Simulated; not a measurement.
# CrRe3: a listed cell, distorted in several ways, part 2 of 2

How do energy, forces, pressure and gap of CrRe3 change under swapped elements? Each case is one self-consistent run.

DFT PBEsol, scalar-relativistic, plane waves, PAW.

## (5) One element swapped, cell strained: Cr → Ti

Input file input.yaml:

```yaml
crystal:
  lattice:
    - [3.8714009876, 0.0, 0.0]
    - [0.0, 3.8714009876, 0.0]
    - [0.0, 0.0, 3.8714009876]
  atoms:
    - { symbol: Ti, position: [0.0, 0.0, 0.0] }
    - { symbol: Re, position: [0.0, 0.5, 0.5] }
    - { symbol: Re, position: [0.5, 0.0, 0.5] }
    - { symbol: Re, position: [0.5, 0.5, 0.0] }
basis:
  ecutwfc: 420
kpoints:
  mp_grid: { grid: [12, 12, 12] }
hamiltonian:
  xc: pbesol
scf:
  occupations: { method: gaussian, width: 0.1 }
output:
  forces: true
  stress: true
  eigenvalues: true
  write_density: true
  write_potential: true
  elf: true
  volumetric_format: npy
```

Command:

```console
$ dft run input.yaml --threads 1 --pin off --max-ram 2560MiB --backend cpu --events-out ev --progress --plain --runs-dir out
```

The log of the run, cut to the lines that bear on the results:

```text
Warning: RAYON_NUM_THREADS=1 ignored (pool sized by the plan → 1); use --threads N
[...]
Pseudopotentials: kind: paw
Pseudopotential: Ti, paw, valence charge 12, recommended cutoff 420 eV (normal), Ti.paw
Pseudopotential: Re, paw, valence charge 15, recommended cutoff 420 eV (normal), Re.paw
Functional definition: PBEsol
[...]
Crystal: 4 atoms, lattice volume = 58.024 Å³
Basis set: ecut = 420 eV, 1141 PW (Γ), exchange–correlation on 54×54×54 points (8 copies of the dense FFT grid, shifted against one another)
Bands: 35, of which v1, the nominal top of the filled ones, is band 29 counted from 1 (28 counted from 0)
Symmetry: 48 space group operations
Space group: Pm-3m (ITA 221), of the structure as read, at distance tolerance 3.9e-5 Å
k-points: 84 of 1728
[...]
SCF iter   1: F=—  HF=-34685.367731 eV  |F-HF|=—  |Δ(HF+E_count)|=         —  Δρ=6.15e-3  dr2=1.70e-2  ethr=1.77e-3  ⟨swp⟩=4.8  Hψ=9816  notcnv=0
[...]
SCF iter   6: F=-34685.366365 eV  HF=-34685.366365 eV  |F-HF|=4.90e-9  |Δ(HF+E_count)|=   3.30e-8  Δρ=3.83e-6  dr2=8.25e-9  ethr=1.75e-10  ⟨swp⟩=9.2  Hψ=16963  notcnv=0
[...]
SCF converged after 6 iterations
Free energy (F): -34685.366365 eV
[...]
E sigma→0 (E₀):  -34685.355065 eV
Entropy (-TS):   -0.022600 eV (-5.650 meV/atom)
Fermi energy:    22.188751 eV
[...]
--- Forces (eV/Å), atoms counted from 1 ---
  atom   1  Ti     0.00000000    -0.00000000     0.00000000
  atom   2  Re     0.00000000     0.00000000     0.00000000
  atom   3  Re     0.00000000    -0.00000000    -0.00000000
  atom   4  Re     0.00000000     0.00000000     0.00000000
[...]
--- Stress (GPa, compression-positive) ---
        6.179618      -0.000000       0.000000
       -0.000000       6.179618       0.000000
        0.000000       0.000000       6.179618
  P = ⅓ Tr σ = 6.1796 GPa (61.796 kbar)
--- Band table (eV; the first three rows and the last of 84) ---
[...]
```

Run time: 4.7 s. Hardware: 1 thread of an x86-64 CPU, shared host; peak memory 0.48 GiB.

Density in a lattice plane of the grid's cell (edges 3.87 and 3.87 Å, at 0.000 of the third edge), which holds Ti and Re.

Ten even steps from '0' (0.21 e/Å³) to '9' (10.20 e/Å³):
```
987420000000000000002478
765310000000000000001356
332100000000000000000123
000000000000000000000000
000000000000000000000000
000000000011111000000000
000000001223432210000000
000000002355655320000000
000000012466666421000000
000000013566666531000000
000000012466666421000000
000000002355655320000000
000000001223432210000000
000000000011111000000000
000000000000000000000000
000000000000000000000000
332100000000000000000123
765310000000000000001356
987420000000000000002478
998520000000000000002589
```
Columns run along the first of these edges and rows up along the second, over one cell in 24 and 20 even steps from the bottom left corner. Atoms in the plane (fractional): Ti at (0.00, 0.00), Re at (0.50, 0.50).

ELF in the same plane.

Values, 12 rows by 12 columns:
```
0.33 0.56 0.47 0.11 0.22 0.35 0.36 0.35 0.22 0.11 0.47 0.56
0.53 0.47 0.24 0.18 0.31 0.30 0.27 0.30 0.31 0.18 0.24 0.47
0.11 0.11 0.18 0.32 0.29 0.25 0.25 0.25 0.29 0.32 0.18 0.11
0.17 0.22 0.31 0.29 0.39 0.58 0.63 0.58 0.39 0.29 0.31 0.22
0.33 0.35 0.30 0.25 0.58 0.71 0.60 0.71 0.58 0.25 0.30 0.35
0.37 0.36 0.27 0.25 0.63 0.60 0.23 0.60 0.63 0.25 0.27 0.36
0.33 0.35 0.30 0.25 0.58 0.71 0.60 0.71 0.58 0.25 0.30 0.35
0.17 0.22 0.31 0.29 0.39 0.58 0.63 0.58 0.39 0.29 0.31 0.22
0.11 0.11 0.18 0.32 0.29 0.25 0.25 0.25 0.29 0.32 0.18 0.11
0.53 0.47 0.24 0.18 0.31 0.30 0.27 0.30 0.31 0.18 0.24 0.47
0.33 0.56 0.47 0.11 0.22 0.35 0.36 0.35 0.22 0.11 0.47 0.56
0.00 0.33 0.53 0.11 0.17 0.33 0.37 0.33 0.17 0.11 0.53 0.33
```
Columns run along the first of these edges and rows up along the second, over one cell in 12 and 12 even steps from the bottom left corner. Atoms in the plane (fractional): Ti at (0.00, 0.00), Re at (0.50, 0.50).

Both are smooth fields of the valence electrons: close to the nuclei they are not physical.

Maxima of ELF outside the ion cores: 0.50 between the atoms, 1.7 Å from Re.

## (6) Changing settings: mp_grid.grid [8, 8, 8]

input.yaml, as its differences from that of step 5:

```diff
@@ -13,3 +13,3 @@
 kpoints:
-  mp_grid: { grid: [12, 12, 12] }
+  mp_grid: { grid: [8, 8, 8] }
 hamiltonian:
@@ -20,7 +20,3 @@
   forces: true
+  eigenvalues: true
   stress: true
-  eigenvalues: true
-  write_density: true
-  write_potential: true
-  elf: true
-  volumetric_format: npy
```

Command:

```console
$ dft run input.yaml --threads 1 --pin off --max-ram 2560MiB --backend cpu --events-out ev --progress --plain --runs-dir out
```

The log of the run, cut to the lines that bear on the results:

```text
Warning: RAYON_NUM_THREADS=1 ignored (pool sized by the plan → 1); use --threads N
[...]
[... 4 set-up lines as earlier in the session ...]
[...]
Crystal: 4 atoms, lattice volume = 58.024 Å³
Basis set: ecut = 420 eV, 1141 PW (Γ), exchange–correlation on 54×54×54 points (8 copies of the dense FFT grid, shifted against one another)
Bands: 35, of which v1, the nominal top of the filled ones, is band 29 counted from 1 (28 counted from 0)
[... 2 set-up lines as earlier in the session ...]
k-points: 35 of 512
[...]
SCF iter   1: F=—  HF=-34685.375267 eV  |F-HF|=—  |Δ(HF+E_count)|=         —  Δρ=6.26e-3  dr2=2.35e-2  ethr=1.77e-3  ⟨swp⟩=4.7  Hψ=4091  notcnv=0
[...]
SCF iter   6: F=-34685.373475 eV  HF=-34685.373475 eV  |F-HF|=3.35e-9  |Δ(HF+E_count)|=   2.71e-8  Δρ=3.48e-6  dr2=6.46e-9  ethr=1.75e-10  ⟨swp⟩=6.3  Hψ=4188  notcnv=0
[...]
SCF converged after 6 iterations
Free energy (F): -34685.373475 eV
[...]
E sigma→0 (E₀):  -34685.361462 eV
Entropy (-TS):   -0.024027 eV (-6.007 meV/atom)
Fermi energy:    22.161568 eV
[...]
--- Forces (eV/Å), atoms counted from 1 ---
  atom   1  Ti     0.00000000     0.00000000    -0.00000000
  atom   2  Re     0.00000000     0.00000000     0.00000000
  atom   3  Re     0.00000000    -0.00000000     0.00000000
  atom   4  Re    -0.00000000     0.00000000    -0.00000000
[...]
--- Stress (GPa, compression-positive) ---
        6.297978      -0.000000       0.000000
       -0.000000       6.297978       0.000000
        0.000000       0.000000       6.297978
  P = ⅓ Tr σ = 6.2980 GPa (62.980 kbar)
--- Band table (eV; the first three rows and the last of 35) ---
[...]
```

It took 1.6 s on 1 thread of an x86-64 CPU, shared host; peak memory 0.41 GiB.

```tsv
run	ending	energy change	pressure (GPa)	gap (eV)	force (eV/Å)	cycles	time
step 5	converged	0	6.2	0.00	0.00	6	4.7 s
variant	converged	-1.8 meV/atom	6.3	0.00	0.00	6	1.6 s
```

Changing the k-point mesh moves the energy by -1.8 meV/atom. Sampling errors of the energy have no fixed sign.

## (7) Results

The summary covers parts 1 to 2.

| step | case | energy (meV/atom) | pressure (GPa) | largest force (eV/Å) | gap on the mesh (eV) |
| --- | --- | --- | --- | --- | --- |
|  | listed cell, run earlier | 0 | -12.2 | 0.00 | 0.00 |
| 3 | one element swapped, cell strained: Re → Ta | n/a | 10.5 | 0.00 | 0.00 |
| 5 | one element swapped, cell strained: Cr → Ti | n/a | 6.2 | 0.00 | 0.00 |

Energies are counted from the listed cell, with the smearing taken to zero. Other atoms or functionals have another zero of energy (n/a). A gap of 0.00 means none on the mesh at this level.

**Reading.** At the listed geometry the pressure is -12.2 GPa and the largest force 0.00 eV/Å: not this functional's equilibrium. Spin-orbit coupling is left out for Re, Ta.
